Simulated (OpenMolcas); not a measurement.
# Re⁵⁺ among point charges: CASSCF and CASPT2 levels and susceptibility

Aim: the splitting of the states of Re⁵⁺ in the field of 6 point charges, its lowest levels with spin-orbit coupling and its magnetic susceptibility.

Program: OpenMolcas 26.06. Level of theory: state-averaged CASSCF and CASPT2, spin-orbit coupling by RASSI with atomic mean-field integrals. These are calculated values, not measurements, unless marked.

## (1) The system

```
Species                           : Re⁵⁺ (rhenium, Z = 75, 70 electrons)
Basis                             : ANO-RCC-VDZP [7s6p4d2f1g], 68 functions
Scalar Hamiltonian                : DKH2, point nucleus
Inactive shells                   : 1s 2s 2p 3s 3p 3d 4s 4p 4d 4f 5s 5p
Active space                      : 2 electrons in 5 orbitals (5d)
Some configurations of this space : 5d²
Orbitals                          : optimised for each spin and parity, averaged over all roots
```

Outer shells as boxes (Hund's rule):

5d2
```
5d [↑ ][↑ ][  ][  ][  ]
```

The ion sits among 6 point charges of -1.7 e arranged as a tetragonal octahedron (D4h), 1.95 Å from the ion, with the axial distance 2.028 Å.

The work runs as a chain of OpenMolcas steps in one folder; each step below is one input file. Labels, J, g values, rates, χT and fits are worked out afterwards by a script from the matrices that RASSI stores. The input lists half of the charges; inversion (Group=XYZ) makes the rest.

## (2) Basis and integrals

a.inp

```
&GATEWAY
Coord
1

Re 0.0 0.0 0.0
Basis=ANO-RCC-VDZP
Group=XYZ
NoMove
AngMom=0.0 0.0 0.0
AMFI
XField
3 Angstrom 0
1.950000 0.000000 0.000000 -1.700000
0.000000 1.950000 0.000000 -1.700000
0.000000 0.000000 2.028000 -1.700000
&SEWARD
```

The run is started by

```bash
> OMP_NUM_THREADS=1 MOLCAS_MEM=1689 MOLCAS_PROJECT=a pymolcas a.inp > a.log
```

What it wrote:

```text
Basis set label: RE.ANO-RCC...7S6P4D2F1G.

      Electronic valence basis set:
      ------------------
      Associated Effective Charge  75.000000 au
      Associated Actual Charge     75.000000 au
      Nuclear Model: Point charge

      Shell  nPrim  nBasis  Cartesian Spherical Contaminant
         s      24       7        X
         p      21       6        X
         d      15       4                 X
         f      11       2                 X
         g       4       1                 X
                  Relativistic Douglas-Kroll-Hess integrals:
                    - DKH order of Hamiltonian: 2
                    - DKH order of Properties : 0
                  Atomic mean-field integrals
```

## (3) CASSCF: triplets of even parity, 10 roots

a.inp

```
&RASSCF
FileOrb=start.orb
Symmetry=1
Spin=3
nActEl=2 0 0
Inactive=15 19
Ras2=5 0
CIRoot=10 10 1
SDav=10
CIMx=300
Iter=120 100
PrWF=0.3
OrbListing=Nothing
MaxOrb=0
>>> COPY $Project.JobIph JOB001
```

start.orb holds the contracted functions of the basis, ordered by shell, or the orbitals of the step before.

What it wrote, cut to the lines that bear on the results:

```text
[...]
      Number of active orbitals                  5
[...]
      Spin quantum number                      1.0
[...]
      Active orbitals                            5   0
[...]
      Number of CSFs                            10
      Number of root(s) required                10
[...]
      Convergence after  9 iterations
[...]
      Natural orbitals and occupation numbers for root  1
      sym 1:   0.949713   0.050287   0.000000   0.949713   0.050287
      Natural orbitals and occupation numbers for root  2
      sym 1:   0.921348   0.921348   0.000000   0.078652   0.078652
      Natural orbitals and occupation numbers for root  3
      sym 1:   0.921348   0.078652   0.078652   0.921348   0.000000
::    RASSCF root number  1 Total energy: -16685.11388376
::    RASSCF root number  2 Total energy: -16685.10938616
::    RASSCF root number  3 Total energy: -16685.10938616
[...]
::    RASSCF root number  7 Total energy: -16685.02309597
::    RASSCF root number  8 Total energy: -16685.02055599
::    RASSCF root number  9 Total energy: -16685.02055599
::    RASSCF root number 10 Total energy: -16685.00679264
```

## (4) CASSCF: singlets of even parity, 15 roots

a.inp

```
&RASSCF
FileOrb=start.orb
Symmetry=1
Spin=1
nActEl=2 0 0
Inactive=15 19
Ras2=5 0
CIRoot=15 15 1
SDav=15
CIMx=300
Iter=120 100
PrWF=0.3
OrbListing=Nothing
MaxOrb=0
>>> COPY $Project.JobIph JOB002
```

What it wrote, cut to the lines that bear on the results:

```text
[...]
      Number of active orbitals                  5
[...]
      Spin quantum number                      0.0
[...]
      Active orbitals                            5   0
[...]
      Number of CSFs                            15
      Number of root(s) required                15
[...]
      Convergence after  7 iterations
[...]
      Natural orbitals and occupation numbers for root  1
      sym 1:   0.078496   0.921504   0.078496   0.921504  -0.000000
      Natural orbitals and occupation numbers for root  2
      sym 1:  -0.000000   0.979116   0.979116   0.020884   0.020884
      Natural orbitals and occupation numbers for root  3
      sym 1:   0.945612   0.945612   0.054388   0.054388  -0.000000
::    RASSCF root number  1 Total energy: -16685.05794381
::    RASSCF root number  2 Total energy: -16685.05601259
::    RASSCF root number  3 Total energy: -16685.05157365
[...]
::    RASSCF root number 12 Total energy: -16684.98007370
::    RASSCF root number 13 Total energy: -16684.95710139
::    RASSCF root number 14 Total energy: -16684.95502493
::    RASSCF root number 15 Total energy: -16684.85990981
```

## (5) RASSI: spin-orbit coupling between the states

a.inp

```
&RASSI
NrOfJobIphs=2 10 15
1 2 3 4 5 6 7 8 9 10
1 2 3 4 5 6 7 8 9 10 11 12 13 14 15
IphNames
JOB001
JOB002
EJob
SpinOrbit
DIPRint=1.0
SOCoupling=1000.0
Subsets=2
Property=9
'ANGMOM' 1 'ANGMOM' 2 'ANGMOM' 3 'MLTPL  1' 1 'MLTPL  1' 2 'MLTPL  1' 3
'AMFI' 1 'AMFI' 2 'AMFI' 3
SOProperty=3
'ANGMOM' 1 'ANGMOM' 2 'ANGMOM' 3
```

What it wrote:

```text
SPIN-FREE ENERGIES:
  (Shifted by EMIN (a.u.) =     -16685.1138837649)

 SF State       Relative EMIN(au)   Rel lowest level(eV)    D:o, cm**(-1)      L_eff

     1             0.0000000000        0.0000000000              0.0000         2.9
     2             0.0044976051        0.1223860683            987.1102         2.9
     3             0.0044976051        0.1223860683            987.1102         2.9
     4             0.0415497157        1.1306253614           9119.1085         3.0
     5             0.0447282388        1.2171173811           9816.7137         3.0
     6             0.0447282388        1.2171173811           9816.7137         3.0
    11             0.0559399513        1.5222036205          12277.4002         2.7
    12             0.0578711788        1.5747549989          12701.2556         3.0
    13             0.0623101117        1.6955445157          13675.4888         2.7
    14             0.0623101117        1.6955445157          13675.4888         2.7
    15             0.0655334683        1.7832565169          14382.9338         3.0
     7             0.0907877980        2.4704618377          19925.6185         3.0
     9             0.0933277793        2.5395782494          20483.0800         1.1
     8             0.0933277793        2.5395782494          20483.0800         1.1
    10             0.1070911275        2.9140980336          23503.7857         1.2
    16             0.1079542191        2.9375839529          23693.2124         3.5
    17             0.1101365076        2.9969670477          24172.1694         3.7
    18             0.1101365076        2.9969670477          24172.1694         3.7
    19             0.1129296693        3.0729728510          24785.1975         3.6
    20             0.1212465055        3.2992854922          26610.5321         3.8
    21             0.1212465055        3.2992854922          26610.5321         3.8
    22             0.1338100676        3.6411574336          29367.9153         4.0
    23             0.1567823770        4.2662658184          34409.7544         3.3
    24             0.1588588341        4.3227690943          34865.4841         3.2
    25             0.2539739577        6.9109834606          55740.8408         1.3
     Dipole printing threshold changed to   1.00000000E+00
Eigenvalues of complex Hamiltonian:
   -----------------------------------
  (Shifted by EMIN (a.u.) =     -16685.1138837649)

 SO State       Relative EMIN(au)   Rel lowest level(eV)    D:o, cm**(-1)     J-value

     1            -0.0348635891        0.0000000000              0.0000         2.1
     2            -0.0323853380        0.0674366475            543.9132         1.2
     3            -0.0290414225        0.1584292224           1277.8179         2.0
     4            -0.0290414225        0.1584292227           1277.8179         2.0
     5            -0.0261894090        0.2360364639           1903.7625         1.4
     6             0.0064217669        1.1234317673           9061.0883         2.5
     7             0.0064217669        1.1234317673           9061.0883         2.5
     8             0.0074848847        1.1523606768           9294.4157         2.7
     9             0.0217965457        1.5418008125          12435.4622         2.8
    10             0.0227849316        1.5686961628          12652.3878         2.4
    11             0.0257672171        1.6498482840          13306.9238         2.3
    12             0.0257672171        1.6498482840          13306.9238         2.3
    13             0.0338777423        1.8705469203          15086.9784         2.4
    14             0.0493039002        2.2903140613          18472.6287         2.4
    15             0.0521761404        2.3684716973          19103.0125         3.3
    16             0.0521761404        2.3684716975          19103.0125         3.3
    17             0.0539852248        2.4176993922          19500.0607         1.9
    18             0.0561994972        2.4779528139          19986.0373         2.6
    19             0.0577160859        2.5192212949          20318.8900         2.6
    20             0.0591582696        2.5584651116          20635.4128         3.0
    21             0.0629470647        2.6615634796          21466.9572         1.8
    22             0.0639798051        2.6896657775          21693.6175         2.0
    23             0.0639798051        2.6896657774          21693.6175         2.0
    24             0.0714444020        2.8927878053          23331.9071         1.0
    25             0.0843197354        3.2431434760          26157.7162         2.5
    26             0.0843197354        3.2431434764          26157.7162         2.5
    27             0.0849206059        3.2594939947          26289.5920         3.0
    28             0.0858135070        3.2837910730          26485.5612         1.1
    29             0.0925250961        3.4664227160          27958.5847         1.5
    30             0.0925250961        3.4664227166          27958.5847         1.5
    31             0.1102449633        3.9486048666          31847.6460         2.1
    32             0.1109168995        3.9668891816          31995.1190         2.4
    33             0.1166090480        4.1217804345          33244.4012         3.3
    34             0.1196276191        4.2039199373          33906.9010         2.5
    35             0.1196276191        4.2039199381          33906.9010         2.5
    36             0.1224691889        4.2812429899          34530.5534         3.7
    37             0.1224691890        4.2812429931          34530.5535         3.7
    38             0.1253193698        4.3588003652          35156.0959         1.9
    39             0.1320119567        4.5409149308          36624.9489         2.5
    40             0.1374302425        4.6883539989          37814.1252         2.3
    41             0.1374302426        4.6883540021          37814.1252         2.3
Weights of the five most important spin-orbit-free states for each spin-orbit state.

 SO State  Total energy (au)           Spin-free states, spin, and weights
 -------------------------------------------------------------------------------------------------------
    1        -0.034864       1 1.0  0.5309    3 1.0  0.1242    2 1.0  0.1242    5 1.0  0.0764    6 1.0  0.0764
    2        -0.032385       2 1.0  0.3703    3 1.0  0.3703    4 1.0  0.1186   12 0.0  0.0676    6 1.0  0.0249
    3        -0.029041       1 1.0  0.4009    3 1.0  0.3305    4 1.0  0.0828   13 0.0  0.0584    5 1.0  0.0464
    4        -0.029041       1 1.0  0.4009    2 1.0  0.3305    4 1.0  0.0828   14 0.0  0.0584    6 1.0  0.0464
    5        -0.026189       3 1.0  0.3396    2 1.0  0.3396    6 1.0  0.0970    5 1.0  0.0970   11 0.0  0.0902
    6         0.006422       1 1.0  0.4267    2 1.0  0.3730    4 1.0  0.1176    6 1.0  0.0376    3 1.0  0.0182
    7         0.006422       1 1.0  0.4267    3 1.0  0.3730    4 1.0  0.1176    5 1.0  0.0376    2 1.0  0.0182
    8         0.007485       2 1.0  0.4211    3 1.0  0.4211    5 1.0  0.0749    6 1.0  0.0749   22 0.0  0.0053
    9         0.021797       3 1.0  0.2911    2 1.0  0.2911    1 1.0  0.2666   19 0.0  0.0659    9 1.0  0.0279
   10         0.022785       6 1.0  0.2021    5 1.0  0.2021   11 0.0  0.1906    3 1.0  0.1500    2 1.0  0.1500
   11         0.025767       4 1.0  0.2365    5 1.0  0.1261    6 1.0  0.1174    7 1.0  0.1119    3 1.0  0.0907
   12         0.025767       4 1.0  0.2365    6 1.0  0.1261    5 1.0  0.1174    7 1.0  0.1119    2 1.0  0.0907
```

These steps took 5.6 s in all on 1 thread of Arm Neoverse V1, shared host.

States without spin-orbit coupling:

| state | degeneracy | E (cm-1) | free-ion L (%) |
| --- | --- | --- | --- |
| 3A2 | 1 | 0 | F (94) |
| 3E | 2 | 987 | F (97) |
| 3B2 | 1 | 9119 | F (100) |
| 3E | 2 | 9817 | F (99) |
| 1B2 | 1 | 12277 | D (71) |
| 1B1 | 1 | 12701 | D (57) |
| 1E | 2 | 13675 | D (69) |
| 1A1 | 1 | 14383 | D (56) |
| 3B1 | 1 | 19926 | F (100) |
| 3E | 2 | 20483 | P (95) |
| 3A2 | 1 | 23504 | P (94) |
| 1B2 | 1 | 23693 | G (71) |
| 1E | 2 | 24172 | G (79) |
| 1A1 | 1 | 24785 | G (84) |
| 1E | 2 | 26611 | G (91) |
| 1A2 | 1 | 29368 | G (100) |
| 1B1 | 1 | 34410 | G (57) |
| 1A1 | 1 | 34865 | G (57) |
| 1A1 | 1 | 55741 | S (84) |

With spin-orbit coupling:

```
E (cm-1)  Degeneracy  Label  2S+1               g
     0.0           1     A1     3                
   543.9           1     B1     3                
    1278           2      E     3  0.00 0.00 1.95
    1904           1     B2     3                
    9061           2      E     3  0.00 0.00 0.72
    9294           1     A2     3                
   12435           1     A1     3                
   12652           1     B2     3                
   13307           2      E     3  0.00 0.00 2.30
   15087           1     B1     3                
   18473           1     B1     1                
   19103           2      E     3  0.00 0.00 0.55
   19500           1     A2     3                
   19986           1     A1     3                
   20319           1     A1     1                
   20635           1     B1     3                
   21467           1     B2     1                
   21694           2      E     1  0.00 0.00 0.57
   23332           1     A1     3                
   26158           2      E     3  0.00 0.00 2.84
   26290           1     B2     3                
   26486           1     A2     3                
   27959           2      E     3  0.00 0.00 1.04
   31848           1     B1     3
```

Principal g values are given for doublets only; a zero marks a field direction without first-order Zeeman splitting.

Powder χT (cm³ K/mol): 0.00 at 2 K, 0.00 at 5 K, 0.00 at 10 K, 0.00 at 20 K, 0.01 at 50 K, 0.02 at 100 K, 0.03 at 150 K, 0.03 at 200 K, 0.04 at 250 K, 0.05 at 300 K.

Orbitals of the lowest block (energies include the constant potential of the surroundings):

| shell | space | energy (hartree) | mean occupation | ⟨r²⟩ (bohr²) |
| --- | --- | --- | --- | --- |
| 1s | inactive | -2642.4097 | 2.000 | 0.000416 |
| 2s | inactive | -463.3193 | 2.000 | 0.00679 |
| 2p | inactive | -405.9673 | 6.000 | 0.00563 |
| 3s | inactive | -109.2248 | 2.000 | 0.0443 |
| 3p | inactive | -91.8982 | 6.000 | 0.0450 |
| 3d | inactive | -71.3934 | 10.000 | 0.0377 |
| 4s | inactive | -23.6337 | 2.000 | 0.220 |
| 4p | inactive | -17.8168 | 6.000 | 0.248 |
| 4d | inactive | -10.2059 | 10.000 | 0.290 |
| 4f | inactive | -1.7342 | 14.000 | 0.401 |
| 5s | inactive | -3.1697 | 2.000 | 1.21 |
| 5p | inactive | -1.5324 | 6.000 | 1.57 |
| 5d | RAS2 |  | 2.000 | 2.76 |

(Part 1 of 2 ends here.)
